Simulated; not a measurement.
# TmGaC: from a guess to a relaxed structure, part 2 of 2

The task: take a trial cell of TmGaC to zero force and stress.

DFT PBE, scalar-relativistic, plane waves, PAW; 4f electrons in the core of a trivalent norm-conserving potential. The steps go on from the part before.

### Step 4. Full relaxation

The end of the coarse run is made exact in the group found at a tolerance of 0.06 Å and reduced to its primitive cell.

Contents of input.yaml:

```yaml
crystal:
  lattice:
    - [3.0785419555, 0.0, 0.0]
    - [0.0, 3.0785419555, 0.0]
    - [0.0, 0.0, 5.8491254756]
  atoms:
    - { symbol: Tm, position: [0.5, 0.5, 0.5] }
    - { symbol: Ga, position: [0.5, 0.5, 0.0] }
    - { symbol: C, position: [0.0, 0.0, 0.0] }
basis:
  ecutwfc: 690
kpoints:
  mp_grid: { grid: [16, 16, 8] }
hamiltonian:
  xc: pbe
  pseudopotentials:
    kind: paw
    paw: { Tm: "pseudopotentials/pbe/nc/lanthanide_3plus/Tm.nc.paw" }
scf:
  occupations: { method: gaussian, width: 0.1 }
output:
  forces: true
  stress: true
  eigenvalues: true
relax:
  adjacent_minimum: "off"
  f_tol: 0.01
  max_steps: 80
  cell: { stress_tol: 0.05 }
```

Launch:

```console
dft run input.yaml --threads 1 --pin off --max-ram 2560MiB --backend cpu --events-out ev --progress --plain --runs-dir out
```

The log of the run (excerpt; [...] marks lines left out):

```text
Warning: RAYON_NUM_THREADS=1 ignored (pool sized by the plan → 1); use --threads N
Tm: read from a norm-conserving record beside PAW files; such a site has no one-centre terms, and under a hybrid no exact exchange with its core (scaled_semilocal), whatever hamiltonian.pseudopotentials.frozen_core_exchange says
[...]
Pseudopotentials: kind: paw
Pseudopotential: Tm, nc, valence charge 11, recommended cutoff 680.284656 eV (normal), <dir>
Pseudopotential: Ga, paw, valence charge 13, recommended cutoff 420 eV (normal), Ga.paw
Pseudopotential: C, paw, valence charge 4, recommended cutoff 420 eV (normal), C.paw
Functional definition: PBE
[...]
Crystal: 3 atoms, lattice volume = 55.435 Å³
Basis set: ecut = 690 eV, 2273 PW (Γ), exchange–correlation on 54×54×108 points (8 copies of the dense FFT grid, shifted against one another)
[...]
--- Stress (GPa, compression-positive) ---
       -0.009081       0.000000      -0.000000
        0.000000      -0.009081      -0.000000
       -0.000000      -0.000000      -0.023455
  P = ⅓ Tr σ = -0.0139 GPa (-0.139 kbar)
--- Band table (eV; the first three rows and the last of 225) ---
  k-point 0: bands = ["-42.8954", "-15.8654", "-15.2510", "-15.2510", "-4.9006", "-4.5316", "-4.4849", "-4.4849", "-4.3712", "-2.4773", "6.1060", "6.4384", "9.1839", "9.1839", "9.6519", "9.7726", "14.6541", "14.6541"]
[...]
--- Relaxed structure (3 steps of the walk, 3 accepted, 1 SCFs on fresh bases) ---
  F+E_penalty+E_count = -5278.02012080 eV   max|allowed force component| = 4.944e-28 eV/Å   (the final SCF, on the basis selected at the relaxed cell)
  cell:  # Å, volume = 55.0900 Å³
    - [3.084737178086423, -1.9437267499528102e-35, 0.0]
    - [-1.9437267499528102e-35, 3.084737178086423, 0.0]
    - [0.0, 0.0, 5.7894386751480775]
  atoms:
    - { symbol: Tm, position: [0.5, 0.5, 0.5000000000000001] }
    - { symbol: Ga, position: [0.5, 0.5, 0.0] }
    - { symbol: C, position: [-1.221871254965692e-36, -6.10935627482846e-38, 0.0] }
```

Run time: 2.3 min. Hardware: 1 thread of Intel Xeon at 2.70GHz, shared host; peak memory 0.68 GiB.

Relaxation path:

| step | energy from step 1 (eV/cell) | largest force component (eV/Å) | pressure (GPa) | volume (Å³) |
| --- | --- | --- | --- | --- |
| 1 | 0.0000 | 0.0000 | -0.13 | 55.43 |
| 2 | -0.0026 | 0.0000 | 0.12 | 55.03 |
| 3 | -0.0026 | 0.0000 | 0.00 | 55.09 |
| 4 | -0.0023 | 0.0000 | -0.01 | 55.09 |

Step 1 is the start. Step 4 repeats the geometry before it on a plane-wave basis chosen anew for that cell, so its energy need not be comparable with the rows above.

|  | before | after | change |
| --- | --- | --- | --- |
| a (Å) | 3.079 | 3.085 | +0.2 % |
| b (Å) | 3.079 | 3.085 | +0.2 % |
| c (Å) | 5.849 | 5.789 | -1.0 % |
| volume (Å³/atom) | 18.48 | 18.36 | -0.6 % |
| shortest distance (Å) | 2.177 | 2.181 | +0.2 % |
| space group (0.01 Å) | P4/mmm | P4/mmm | same |

The run keeps the 16 symmetry operations of the start, so it could not have lowered the symmetry.

### Step 5. Variant: occupations.method tetrahedron, mixing.algorithm msr1, mixing.beta 0.3, mixing.ndim 4, width left out

Contents of input.yaml:

```yaml
crystal:
  lattice:
    - [3.0847371781, 0.0, 0.0]
    - [0.0, 3.0847371781, 0.0]
    - [0.0, 0.0, 5.7894386751]
  atoms:
    - { symbol: Tm, position: [0.5, 0.5, 0.5] }
    - { symbol: Ga, position: [0.5, 0.5, 0.0] }
    - { symbol: C, position: [0.0, 0.0, 0.0] }
basis:
  ecutwfc: 690
kpoints:
  mp_grid: { grid: [16, 16, 8] }
hamiltonian:
  xc: pbe
  pseudopotentials:
    kind: paw
    paw: { Tm: "pseudopotentials/pbe/nc/lanthanide_3plus/Tm.nc.paw" }
scf:
  occupations: { method: tetrahedron }
  mixing: { algorithm: msr1, beta: 0.3, ndim: 4 }
output:
  forces: true
  eigenvalues: true
  stress: true
```

Launch:

```console
dft run input.yaml --threads 1 --pin off --max-ram 2560MiB --backend cpu --events-out ev --progress --plain --runs-dir out
```

The log of the run (excerpt; [...] marks lines left out):

```text
Warning: output.forces, output.stress, relax.cell or npt_langevin: where a Kohn–Sham band that disperses or a degenerate level is filled in part under the method tetrahedron, the forces or the stress that this run publishes need not agree with its energy (scf.occupations.method in the [...]
Warning: RAYON_NUM_THREADS=1 ignored (pool sized by the plan → 1); use --threads N
Tm: read from a norm-conserving record beside PAW files; such a site has no one-centre terms, and under a hybrid no exact exchange with its core (scaled_semilocal), whatever hamiltonian.pseudopotentials.frozen_core_exchange says
[...]
[... 5 set-up lines as earlier in the session ...]
[...]
Crystal: 3 atoms, lattice volume = 55.090 Å³
[...]
SCF converged after 11 iterations
Stability not checked: this state was not tested for a lower state beside it, because cold or Methfessel-Paxton smearing, or corrected tetrahedra, fill the levels in a way that the test cannot read (fill_not_monotonic; see scf.lower_state_search)
Free energy (F): -5278.014473 eV
[...]
E sigma→0 (E₀):  -5278.014473 eV
Entropy (-TS):   -0.000014 eV (-0.005 meV/atom)
Fermi energy:    10.073228 eV
[...]
--- Forces (eV/Å), atoms counted from 1 ---
  atom   1  Tm     0.00000000    -0.00000000    -0.00000000
  atom   2  Ga     0.00000000    -0.00000000    -0.00000000
  atom   3  C     -0.00000000     0.00000000     0.00000000
[...]
--- Stress (GPa, compression-positive) ---
        0.012628       0.000000      -0.000000
        0.000000       0.012628      -0.000000
       -0.000000      -0.000000       0.043178
  P = ⅓ Tr σ = 0.0228 GPa (0.228 kbar)
--- Band table (eV; the first three rows and the last of 225) ---
  k-point 0: bands = ["-42.9098", "-15.8761", "-15.2661", "-15.2661", "-4.9062", "-4.5372", "-4.4912", "-4.4912", "-4.3768", "-2.4777", "6.1062", "6.4377", "9.1853", "9.1853", "9.6454", "9.7695", "14.6462", "14.6462"]
[...]
```

It took 32 s on 1 thread of Intel Xeon at 2.70GHz, shared host; peak memory 0.62 GiB.

| run | ending | energy change | pressure (GPa) | gap (eV) | force (eV/Å) | cycles | time |
| --- | --- | --- | --- | --- | --- | --- | --- |
| step 4 | converged | 0 | 0.0 | 0.00 | 0.00 | - | 2.3 min |
| variant | converged | +0.1 meV/atom (σ→0) | 0.0 | 0.00 | 0.00 | 11 | 32 s |

Changing the smearing and mixing hardly moves the energy: +0.1 meV/atom.

### Step 6. What came out

The summary covers parts 1 to 2. Changes of volume or cell count from the first structure of part 1.

| quantity | value |
| --- | --- |
| symmetry at the end (tolerance 0.05 Å) | space group P4/mmm (No. 123) |
| conventional cell | a = 3.085 Å, b = 3.085 Å, c = 5.789 Å, α = 90.00°, β = 90.00°, γ = 90.00° |
| volume | 18.36 Å³/atom |
| energy over the elements | +1.27 eV/atom |
| gap on the mesh | none (metal) |

What this shows: The space group P4/mmm (No. 123) is kept, and the volume per atom grows by 8.3 % from the first guess. With a positive formation energy it can't be a ground state. No finished test with a distortion of lower symmetry is shown, so the end may be a saddle point. The runs treat Tm without spin-orbit coupling. The lanthanide's 4f electrons sit in the core of its potential, so it is trivalent by construction and shows no f bands or moments.

